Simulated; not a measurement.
# C3H5F3Si: reading failed and doubtful runs

3 inputs were typed for C3H5F3Si. Each is run as it stands; the log then has to tell whether the result can be used.

Computed with an electronic-structure code, Gaussian basis. Level: the settings change from run to run.

**1. The molecule**

The structure was relaxed beforehand with PBE0-D4 in a triple-zeta def2 set.

SMILES `C=CC[Si](F)(F)F`, 12 atoms, charge 0, spin multiplicity 1.

Atoms are counted from 1 here; the program's logs count them from 0.

Bond lengths: C1–C2 1.325 Å, C1–H8 1.085 Å, C1–H9 1.083 Å, C2–C3 1.496 Å, C2–H10 1.087 Å, C3–Si4 1.842 Å, C3–H11 1.095 Å, C3–H12 1.096 Å, Si4–F5 1.579 Å, Si4–F6 1.577 Å, Si4–F7 1.579 Å. Angles: C2–C1–H8 121.7°, C2–C1–H9 121.2°, H8–C1–H9 117.1°, C1–C2–C3 124.8°, C1–C2–H10 119.2°, C3–C2–H10 116.0°, C2–C3–Si4 112.1°, C2–C3–H11 111.1°, C2–C3–H12 111.1°, Si4–C3–H11 107.8°, Si4–C3–H12 107.3°, H11–C3–H12 107.2°, C3–Si4–F5 111.4°, C3–Si4–F6 111.9°, C3–Si4–F7 111.4°, F5–Si4–F6 107.2°, F5–Si4–F7 107.3°, F6–Si4–F7 107.4°.

**2. Input 1**

Contents of in.yaml:

```yaml
crystal:
  periodic: [false, false, false]
  atoms:
    - {symbol: C, position_ang: [0.372247, -0.933462, 1.712880]}
    - {symbol: C, position_ang: [0.619148, -0.520651, 0.619607]}
    - {symbol: C, position_ang: [0.060593, -0.463760, -0.275169]}
    - {symbol: Si, position_ang: [-0.715139, 0.925584, -1.151237]}
    - {symbol: F, position_ang: [-0.925920, 1.000335, -2.379387]}
    - {symbol: F, position_ang: [-1.515500, 1.811258, -0.162531]}
    - {symbol: F, position_ang: [0.241565, 1.855426, -0.959438]}
    - {symbol: H, position_ang: [-0.627874, -1.206354, 1.821310]}
    - {symbol: H, position_ang: [0.842906, -0.816443, 2.456318]}
    - {symbol: H, position_ang: [1.556096, 0.066886, 0.629411]}
    - {symbol: H, position_ang: [-0.651225, -1.103434, -0.635737]}
    - {symbol: H, position_ang: [0.610562, -0.581689, -1.444071]}
basis:
  gaussian: {orbitals: "6-31++G**", final_grid: {core_spheres: 5, valence_spheres: 4, degree: 11}}
hamiltonian: {xc: {name: PBEsol}, dispersion: d3bj}
relax: {f_tol: 0.001, max_steps: 2}
```

Started as:

```
dft run in.yaml --threads 4 --pin off --events-out ev --progress --plain --max-ram 11315MiB
```

What it wrote:

```text
Functional definition: PBEsol
  name "PBEsol"
  cite "Perdew et al., Phys. Rev. Lett. 100, 136406 (2008) doi:10.1103/PhysRevLett.100.136406"
  cite "Perdew, Burke & Ernzerhof, Phys. Rev. Lett. 77, 3865 (1996) doi:10.1103/PhysRevLett.77.3865"
  parent pbesol
  exchange = pbesol_x
  correlation = pbesol_c
1575 factors; their error is unknown
mean field evaluation 1: about -19106.0785 eV, gradient 1.2e2 eV
mean field evaluation 2: about -18850.7098 eV, gradient 2.7e2 eV
mean field evaluation 4: about -19136.1664 eV, gradient 3.7e1 eV
mean field evaluation 8: about -19139.0245 eV, gradient 4.4e-1 eV
mean field evaluation 16: about -19138.9381 eV, gradient 2.7e-3 eV
mean field -19138.93812975 eV, -703.3430034299 hartree, gradient 3.0e-5 eV, S^2 0.000000; 0 other end points of the search recorded, 0 dependent functions left out
the calculation of the forces begins
reference -19138.93822261 eV, -703.3430068427 hartree; 32, 32 occupied and 135, 135 virtual orbitals, 1575 factors
relax step   1: F+E_penalty+E_count = -19139.04474859 eV  Δ(F+E_penalty+E_count) = +0.000e0 eV  max|allowed force component| = 4.138e1 eV/Å  Δτ_max = 0.0000 Å  (36 SCF iters, accepted)
these checks for a lower state are left out or cut short: starts, cluster_reference, orbital_swaps, neighbouring_geometries, increment
1575 factors; their error is unknown
mean field -19152.81711017 eV, -703.8530465529 hartree, gradient 3.7e-5 eV, S^2 0.000000; 0 other end points of the search recorded, 0 dependent functions left out
the calculation of the forces begins
reference -19152.81720243 eV, -703.8530499435 hartree; 32, 32 occupied and 135, 135 virtual orbitals, 1575 factors
relax step   2: F+E_penalty+E_count = -19152.92316461 eV  Δ(F+E_penalty+E_count) = -1.388e1 eV  max|allowed force component| = 1.366e1 eV/Å  Δτ_max = 0.1949 Å  (38 SCF iters, accepted)
Error: geometry relaxation did not converge after 2 steps: max|allowed force component| = 1.37e1 eV/Å (threshold 1.0e-3). Raise `relax.max_steps` over both its present limit and 2, loosen `relax.f_tol`, or start from a geometry closer to equilibrium. Where this run's directory can be resumed (`checkpoint.write`), a resume goes on for up to `relax.max_steps` more
```

Run time: 2.1 s. Hardware: 4 threads of Arm Neoverse V2, shared host.

What is wrong: The run did not converge. The relaxation is allowed too few steps for its threshold. The start was also shaken off the relaxed geometry, so there is far to go. To mend it, raise relax.max_steps.

**3. Input 2**

Contents of in.yaml:

```yaml
crystal:
  periodic: [true, true, true]
  atoms:
    - {symbol: C, position_ang: [0.350061, -0.905058, 1.823322]}
    - {symbol: C, position_ang: [0.792194, -0.436401, 0.665297]}
    - {symbol: C, position_ang: [0.047165, -0.515876, -0.629177]}
    - {symbol: Si, position_ang: [-0.617289, 1.121454, -1.149083]}
    - {symbol: F, position_ang: [-1.260363, 1.050442, -2.589357]}
    - {symbol: F, position_ang: [-1.734198, 1.641738, -0.165388]}
    - {symbol: F, position_ang: [0.518610, 2.216673, -1.195313]}
    - {symbol: H, position_ang: [-0.606431, -1.411552, 1.905682]}
    - {symbol: H, position_ang: [0.931500, -0.798328, 2.730866]}
    - {symbol: H, position_ang: [1.754343, 0.068972, 0.630390]}
    - {symbol: H, position_ang: [-0.794816, -1.211558, -0.557282]}
    - {symbol: H, position_ang: [0.696223, -0.875604, -1.435858]}
basis:
  gaussian: {orbitals: def2-TZVP}
magnetization: {spin_polarized: true, initial_magnetization: 0}
hamiltonian: {xc: {name: r2SCAN50}}
scf: {lower_state_search: light}
output: {forces: true}
```

The command is unchanged.

What it wrote:

```text
Error: YAML parse error: error: line 2 column 3: crystal: missing field `lattice` (a structure is typed as `lattice` and `atoms`, a molecule's as `atoms` in Å alone, or read from a run's directory, `checkpoint`)
 --> <input>:2:3
  |
1 | crystal:
2 |   periodic: [true, true, true]
  |   ^ crystal: missing field `lattice` (a structure is typed as `lattice` and `atoms`, a molecule's as `atoms` in Å alone, or read from a run's directory, `checkpoint`)
3 |   atoms:
4 |     - {symbol: C, position_ang: [0.350061, -0.905058, 1.823322]}
  |
```

It took 0.05 s on 4 threads of Arm Neoverse V2, shared host.

Diagnosis: The program refused the input. The molecule is marked periodic without a cell. Fix: set periodic to false, or give a lattice.

**4. Input 3**

Contents of in.yaml:

```yaml
crystal:
  periodic: [false, false, false]
  atoms:
    - {symbol: C, position_ang: [0.350061, -0.905058, 1.823322]}
    - {symbol: C, position_ang: [0.792194, -0.436401, 0.665297]}
    - {symbol: C, position_ang: [0.047165, -0.515876, -0.629177]}
    - {symbol: Si, position_ang: [-0.617289, 1.121454, -1.149083]}
    - {symbol: F, position_ang: [-1.260363, 1.050442, -2.589357]}
    - {symbol: F, position_ang: [-1.734198, 1.641738, -0.165388]}
    - {symbol: F, position_ang: [0.518610, 2.216673, -1.195313]}
    - {symbol: H, position_ang: [-0.606431, -1.411552, 1.905682]}
    - {symbol: H, position_ang: [0.931500, -0.798328, 2.730866]}
    - {symbol: H, position_ang: [1.754343, 0.068972, 0.630390]}
    - {symbol: H, position_ang: [-0.794816, -1.211558, -0.557282]}
    - {symbol: H, position_ang: [0.696223, -0.875604, -1.435858]}
basis:
  gaussian: {orbitals: aug-cc-pVTZ}
hamiltonian: {xc: {name: HF}, dispersion: rvv10}
```

The command is unchanged.

What it wrote:

```text
Error: inconsistent input (hamiltonian.dispersion, hamiltonian.xc): `dispersion: rvv10` has no transferable b for PBE exchange — Sabatini et al. (2013) fitted b=6.3 to rPW86, and the PBE refits of Peng & Perdew (2017) are task-dependent (b=6.6 S22 / b=10.0 layered). Use `xc: {exchange: rpw86, correlation: pbe}` for the original rVV10 or `xc: r2scan` for the r²SCAN+rVV10 pairing
```

It took 0.05 s on 4 threads of Arm Neoverse V2, shared host.

What is wrong: The program refused the input. The dispersion term doesn't go with the functional. Cure: leave the dispersion key out, or pick one that has parameters for this functional.

**5. How the tries ended**

| input | level | ended | cause | time |
| --- | --- | --- | --- | --- |
| 1 | PBEsol/6-31++G** | not converged | the relaxation is allowed too few steps for its threshold | 2.1 s |
| 2 | r2SCAN50/def2-TZVP | refused | the molecule is marked periodic without a cell | 0.05 s |
| 3 | HF/aug-cc-pVTZ | refused | the dispersion term doesn't go with the functional | 0.05 s |

**Reading.** 1 not converged, 2 refused. A refusal costs next to no computing time.
